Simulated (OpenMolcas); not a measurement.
# Mn³⁺ among point charges: CASSCF and CASPT2 levels and susceptibility, part 2 of 2

Aim: the splitting of the states of Mn³⁺ in the field of 6 point charges, its lowest levels with spin-orbit coupling and its magnetic susceptibility.

OpenMolcas 26.06; ANO-RCC-VDZP, DKH2, active space 4 electrons in 5 orbitals (3d), orbitals: per spin and parity. Surroundings: 6 point charges of -2 e arranged as an octahedron (Oh), 1.72 Å from the ion.

## (7) CASPT2: IPEA 0.25, imaginary shift 0.1 (closed shells correlated: 3s 3p)

a.inp

```
>>> COPY JOB001 $Project.JobIph
&CASPT2
Multistate=5 1 2 3 4 5
NoMult
Frozen=2 3
IPEA=0.25
Imaginary=0.1
MaxIter=60
WThr=0.0 0.3 0.05
PrWF=0.5
NoMix
>>> COPY JOB002 $Project.JobIph
&CASPT2
Multistate=45 1 2 3 4 5 6 7 8 9 10 11 12 13 14 15 16 17 18 19 20 21 22
23 24 25 26 27 28 29 30 31 32 33 34 35 36 37 38 39 40 41 42 43 44 45
NoMult
Frozen=2 3
IPEA=0.25
Imaginary=0.1
MaxIter=60
WThr=0.0 0.3 0.05
PrWF=0.5
NoMix
>>> COPY JOB003 $Project.JobIph
&CASPT2
Multistate=50 1 2 3 4 5 6 7 8 9 10 11 12 13 14 15 16 17 18 19 20 21 22
23 24 25 26 27 28 29 30 31 32 33 34 35 36 37 38 39 40 41 42 43 44 45 46
47 48 49 50
NoMult
Frozen=2 3
IPEA=0.25
Imaginary=0.1
MaxIter=60
WThr=0.0 0.3 0.05
PrWF=0.5
NoMix
```

On the command line:

```console
$ OMP_NUM_THREADS=1 MOLCAS_MEM=1689 MOLCAS_PROJECT=a pymolcas a.inp > a.log
```

Output:

```text
Orbital specifications:
      -----------------------

      Symmetry species                           1   2
                                                ag  au
      Frozen orbitals                            2   3
      Inactive orbitals                          1   3
      Active orbitals                            5   0
      Secondary orbitals                         7  13
      Deleted orbitals                           0   0
      Number of basis functions                 15  19
Type of calculation                        SS-CASPT2
      Fock operator                              state-specific
      IPEA shift                                 0.25
      Real shift                                 0.00
      Imaginary shift                            0.10
      The input orbitals will be transformed to quasi-canonical
Reference energy:       -1166.5079312612
      E2 (Non-variational):      -0.2657917196
      Shift correction:          -0.0000874900
      E2 (Variational):          -0.2658792096
      Total energy:           -1166.7738104708
      Residual norm:              0.0000001269
      Reference weight:           0.95850
      Contributions to the CASPT2 correlation energy
      Active & Virtual Only:         -0.0349011879
      One Inactive Excited:          -0.1286086844
      Two Inactive Excited:          -0.1022818473
Reference energy:       -1166.5079312612
      E2 (Non-variational):      -0.2657236490
      Shift correction:          -0.0000873556
      E2 (Variational):          -0.2658110046
      Total energy:           -1166.7737422657
      Residual norm:              0.0000009738
      Reference weight:           0.95853
      Contributions to the CASPT2 correlation energy
      Active & Virtual Only:         -0.0349018680
      One Inactive Excited:          -0.1285380420
      Two Inactive Excited:          -0.1022837389
::    CASPT2 Root  1     Total energy:  -1166.77381047
::    CASPT2 Root  2     Total energy:  -1166.77374227
::    CASPT2 Root  3     Total energy:  -1166.73652781
::    CASPT2 Root  4     Total energy:  -1166.73653706
::    CASPT2 Root  5     Total energy:  -1166.73653706
Orbital specifications:
      -----------------------

      Symmetry species                           1   2
                                                ag  au
      Frozen orbitals                            2   3
      Inactive orbitals                          1   3
      Active orbitals                            5   0
      Secondary orbitals                         7  13
      Deleted orbitals                           0   0
      Number of basis functions                 15  19
Type of calculation                        SS-CASPT2
      Fock operator                              state-specific
      IPEA shift                                 0.25
      Real shift                                 0.00
      Imaginary shift                            0.10
      The input orbitals will be transformed to quasi-canonical
Reference energy:       -1166.4241349997
      E2 (Non-variational):      -0.2730430830
      Shift correction:          -0.0001036547
      E2 (Variational):          -0.2731467377
      Total energy:           -1166.6972817374
      Residual norm:              0.0000002678
      Reference weight:           0.95642
      Contributions to the CASPT2 correlation energy
      Active & Virtual Only:         -0.0395216532
      One Inactive Excited:          -0.1306001889
      Two Inactive Excited:          -0.1029212409
Reference energy:       -1166.4241349997
      E2 (Non-variational):      -0.2730966765
      Shift correction:          -0.0001038204
      E2 (Variational):          -0.2732004969
      Total energy:           -1166.6973354966
      Residual norm:              0.0000002824
      Reference weight:           0.95639
      Contributions to the CASPT2 correlation energy
      Active & Virtual Only:         -0.0395363880
      One Inactive Excited:          -0.1306356344
      Two Inactive Excited:          -0.1029246541
::    CASPT2 Root  1     Total energy:  -1166.69728174
::    CASPT2 Root  2     Total energy:  -1166.69733550
::    CASPT2 Root  3     Total energy:  -1166.69731705
::    CASPT2 Root  4     Total energy:  -1166.67127442
::    CASPT2 Root  5     Total energy:  -1166.67137347
::    CASPT2 Root  6     Total energy:  -1166.67465815
::    CASPT2 Root  7     Total energy:  -1166.67459218
::    CASPT2 Root  8     Total energy:  -1166.67456739
::    CASPT2 Root  9     Total energy:  -1166.66984944
::    CASPT2 Root 10     Total energy:  -1166.66986593
::    CASPT2 Root 11     Total energy:  -1166.66984902
::    CASPT2 Root 12     Total energy:  -1166.66438521
::    CASPT2 Root 13     Total energy:  -1166.65812566
::    CASPT2 Root 14     Total energy:  -1166.63629714
::    CASPT2 Root 15     Total energy:  -1166.63618897
::    CASPT2 Root 16     Total energy:  -1166.63628441
::    CASPT2 Root 17     Total energy:  -1166.64170029
::    CASPT2 Root 18     Total energy:  -1166.64159871
::    CASPT2 Root 19     Total energy:  -1166.63040256
::    CASPT2 Root 20     Total energy:  -1166.63040251
::    CASPT2 Root 21     Total energy:  -1166.63084427
::    CASPT2 Root 22     Total energy:  -1166.62428927
::    CASPT2 Root 23     Total energy:  -1166.62437272
::    CASPT2 Root 24     Total energy:  -1166.62369434
::    CASPT2 Root 25     Total energy:  -1166.60425902
::    CASPT2 Root 26     Total energy:  -1166.60426803
::    CASPT2 Root 27     Total energy:  -1166.60427036
::    CASPT2 Root 28     Total energy:  -1166.59464001
::    CASPT2 Root 29     Total energy:  -1166.59466083
::    CASPT2 Root 30     Total energy:  -1166.59390057
Orbital specifications:
      -----------------------

      Symmetry species                           1   2
                                                ag  au
      Frozen orbitals                            2   3
      Inactive orbitals                          1   3
      Active orbitals                            5   0
      Secondary orbitals                         7  13
      Deleted orbitals                           0   0
      Number of basis functions                 15  19
Type of calculation                        SS-CASPT2
      Fock operator                              state-specific
      IPEA shift                                 0.25
      Real shift                                 0.00
      Imaginary shift                            0.10
      The input orbitals will be transformed to quasi-canonical
Reference energy:       -1166.3713256511
      E2 (Non-variational):      -0.2789076615
      Shift correction:          -0.0001073547
      E2 (Variational):          -0.2790150162
      Total energy:           -1166.6503406673
      Residual norm:              0.0000001451
      Reference weight:           0.95507
      Contributions to the CASPT2 correlation energy
      Active & Virtual Only:         -0.0406516165
      One Inactive Excited:          -0.1350913072
      Two Inactive Excited:          -0.1031647378
Reference energy:       -1166.3713256511
      E2 (Non-variational):      -0.2791670897
      Shift correction:          -0.0001083930
      E2 (Variational):          -0.2792754827
      Total energy:           -1166.6506011338
      Residual norm:              0.0000001154
      Reference weight:           0.95495
      Contributions to the CASPT2 correlation energy
      Active & Virtual Only:         -0.0407709814
      One Inactive Excited:          -0.1351790140
      Two Inactive Excited:          -0.1032170944
::    CASPT2 Root  1     Total energy:  -1166.65034067
::    CASPT2 Root  2     Total energy:  -1166.65060113
::    CASPT2 Root  3     Total energy:  -1166.65153130
::    CASPT2 Root  4     Total energy:  -1166.64429967
::    CASPT2 Root  5     Total energy:  -1166.64451748
::    CASPT2 Root  6     Total energy:  -1166.63703024
::    CASPT2 Root  7     Total energy:  -1166.62196417
::    CASPT2 Root  8     Total energy:  -1166.62484788
::    CASPT2 Root  9     Total energy:  -1166.62480750
::    CASPT2 Root 10     Total energy:  -1166.62502781
::    CASPT2 Root 11     Total energy:  -1166.62037926
::    CASPT2 Root 12     Total energy:  -1166.62020344
::    CASPT2 Root 13     Total energy:  -1166.62003364
::    CASPT2 Root 14     Total energy:  -1166.60367529
::    CASPT2 Root 15     Total energy:  -1166.60414125
::    CASPT2 Root 16     Total energy:  -1166.58288231
::    CASPT2 Root 17     Total energy:  -1166.58372283
::    CASPT2 Root 18     Total energy:  -1166.58371195
::    CASPT2 Root 19     Total energy:  -1166.58210440
::    CASPT2 Root 20     Total energy:  -1166.58256916
::    CASPT2 Root 21     Total energy:  -1166.58503826
::    CASPT2 Root 22     Total energy:  -1166.55404607
::    CASPT2 Root 23     Total energy:  -1166.55471494
::    CASPT2 Root 24     Total energy:  -1166.55507038
::    CASPT2 Root 25     Total energy:  -1166.55199243
::    CASPT2 Root 26     Total energy:  -1166.55173587
::    CASPT2 Root 27     Total energy:  -1166.55200727
::    CASPT2 Root 28     Total energy:  -1166.53313926
::    CASPT2 Root 29     Total energy:  -1166.54007067
::    CASPT2 Root 30     Total energy:  -1166.54003528
```

Time for this run: 6.5 s (1 thread of Intel Xeon Platinum 8488C (Sapphire Rapids), shared host).

SS-CASPT2: lowest energy less the reference's lowest, -0.2658 hartree; reference weights 0.941 to 0.960.

States without spin-orbit coupling:

| state | degeneracy | E (cm-1) | free-ion L (%) |
| --- | --- | --- | --- |
| 5E | 2 | 0 | D (100) |
| 5T2 | 3 | 8174 | D (100) |
| 3T1 | 3 | 16782 | H (56) |
| 3T1 | 3 | 21765 | H (44) |
| 3E | 2 | 22486 | H (95) |
| 3T2 | 3 | 22808 | H (48) |
| 3A2 | 1 | 24009 | F (100) |
| 3A1 | 1 | 25382 | G (100) |
| 1T2 | 3 | 26985 | G (50) |
| 1E | 2 | 28393 | I (81) |
| 3E | 2 | 28998 | G (84) |
| 1A1 | 1 | 30012 | G (43) |
| 3T1 | 3 | 30182 | H (67) |
| 3T2 | 3 | 31435 | H (47) |
| 1T2 | 3 | 32676 | I (61) |
| 3T1 | 3 | 32846 | G (51) |
| 1A2 | 1 | 33319 | I (98) |
| 1T1 | 3 | 33705 | I (52) |
| 3E | 2 | 36081 | D (86) |
| 3T2 | 3 | 37203 | G (77) |
| 1E | 2 | 37282 | G (70) |
| 3T2 | 3 | 37934 | D (92) |
| 3T1 | 3 | 39368 | F (40) |
| 1A1 | 1 | 41423 | S (56) |

With spin-orbit coupling:

```csv
E (cm-1),Degeneracy,Label,2S+1
0,1,A1,5
13,3,T1,5
26,2,E,5
37,3,T2,5
48,1,A2,5
8030,3,T2,5
8040,3,T1,5
8040,1,A1,5
8310,3,T1,5
8310,2,E,5
8480,3,T2,5
16600,1,A1,3
16730,3,T1,3
16880,3,T2,3
16890,2,E,3
21300,1,A1,3
21550,3,T1,3
22070,3,T2,3
22090,2,E,3
22520,3,T1,3
22520,3,T2,3
22720,2,E,3
22780,3,T1,3
22920,3,T2,3
```

Powder χT (cm³ K/mol): 0.59 at 2 K, 1.40 at 5 K, 2.14 at 10 K, 2.58 at 20 K, 2.80 at 50 K, 2.85 at 100 K, 2.87 at 150 K, 2.88 at 200 K, 2.89 at 250 K, 2.90 at 300 K.

A ligand-field fit to the states below 45000 cm-1 gives 10Dq = 8466 cm-1, B = 1016 cm-1 and C = 4174 cm-1 (C/B = 4.11), with a deviation of 759 cm-1.

## (8) The methods side by side

A. CASSCF
B. SS-CASPT2, IPEA 0.25, imaginary shift 0.1 (closed shells correlated: 3s 3p)

| method | ground state | first state of that spin (cm-1) | first gap with spin-orbit (cm-1) | χT at 300 K |
| --- | --- | --- | --- | --- |
| A | 5E | 5T2 7286 | 13.3 | 2.88 |
| B | 5E | 5T2 8174 | 12.8 | 2.90 |

## (9) What came out

What follows sums up all 2 parts.

| quantity | value |
| --- | --- |
| method | SS-CASPT2, IPEA 0.25, imaginary shift 0.1 (closed shells correlated: 3s 3p) |
| spin-free ground state | 5E, 2-fold in its orbital part |
| first state of the same spin within the active space | 5T2 at 8170 cm⁻¹ |
| lowest level | 1-fold A1 |
| next level | 12.8 cm⁻¹ |
| χT at 300 K | 2.90 cm³ K/mol |
| effective moment at 300 K | 4.81 μB |

Cost by method:

| method | time of its own steps | time with the reference |
| --- | --- | --- |
| A. CASSCF | 29 s | 29 s |
| B. SS-CASPT2, IPEA 0.25, imaginary shift 0.1, +3s 3p | 6.5 s | 36 s |

Times are of one thread on a shared host.

What this shows: The spin-free ground state (5E) comes to 100 % from free-ion D terms and keeps the highest spin of the shell. χT at 300 K is 2.90, against 3.01 cm³ K/mol for the spin alone; near agreement at one temperature doesn't show that the orbital moment is quenched. An active space of the d shell alone favours high spin; real ions in strong fields can be low spin. A ligand-field fit to the states below 45000 cm-1 gives 10Dq = 8466 cm-1, B = 1016 cm-1 and C = 4174 cm-1 (C/B = 4.11), with a deviation of 759 cm-1. CASPT2 does not keep the components of a term degenerate, and the means are used. An orbital doublet at a regular site is open to a Jahn-Teller distortion, which this geometry leaves out. The field of point charges can differ much from that of real complexes. With metal d orbitals alone active, the gaps between spin states are rough; where two lie within a few thousand cm-1, their order is open. This is an electrostatic model: the charges have no orbitals.
